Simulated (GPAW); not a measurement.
Crystal: InSb3.

```xyz
4
Lattice="4.8064 0.0000 0.0000 0.0000 4.8064 0.0000 0.0000 0.0000 4.8064" Properties=species:S:1:pos:R:3 pbc="T T T"
Sb    2.4032    2.4032    0.0000
Sb    0.0000    2.4032    2.4032
Sb    2.4032    0.0000    2.4032
In    0.0000    0.0000    0.0000
```

The cell comes from a database or a generator and needn't be the stable form of this composition.

- Program: GPAW 26.7.0
- Task: relaxation of cell and atoms
- Functional: PBEsol
- Dispersion: D4
- Potentials or basis: PAW data sets generated in the run's folder for this functional
- Cutoff: 600 eV
- Basis: pw
- k mesh: 5 × 5 × 5
- Occupations: fermi-dirac, width 0.05 eV
- Spin: no spin polarisation

At the start: pressure -4.4 GPa; volume 27.76 Å³/atom.

Q: How do energy, volume and symmetry change on relaxing?

A: Over 4 steps the energy falls by 31.8 meV/atom and the volume is 25.63 Å³/atom (-7.7 %); space group Pm-3m (No. 221, to 0.05 Å).

Step by step:
```csv
step,energy change (eV),largest force (eV/Å),pressure (GPa),volume (Å³)
1,0.0000,0.0000,-4.40,111.03
2,-0.0238,0.0000,-4.04,110.13
3,-0.1250,0.0000,0.62,101.48
4,-0.1271,0.0000,-0.06,102.51
```

Final structure:
```
Sb In
1.0
     4.68014    0.00000    0.00000
     0.00000    4.68014    0.00000
     0.00000    0.00000    4.68014
Sb In
3 1
Direct
  0.50000 0.50000 0.00000
  0.00000 0.50000 0.50000
  0.50000 0.00000 0.50000
  0.00000 0.00000 0.00000
```

Caveat: the real-space grid changes only in steps as the cell moves; pairwise dispersion overbinds metals, which lowers pressure and volume.

The PBEsol+D4 cell relaxation behind this (4 atoms in its input) needed 96 s of wall time on one thread of Arm Neoverse V2. The host was shared, so the time is rough.
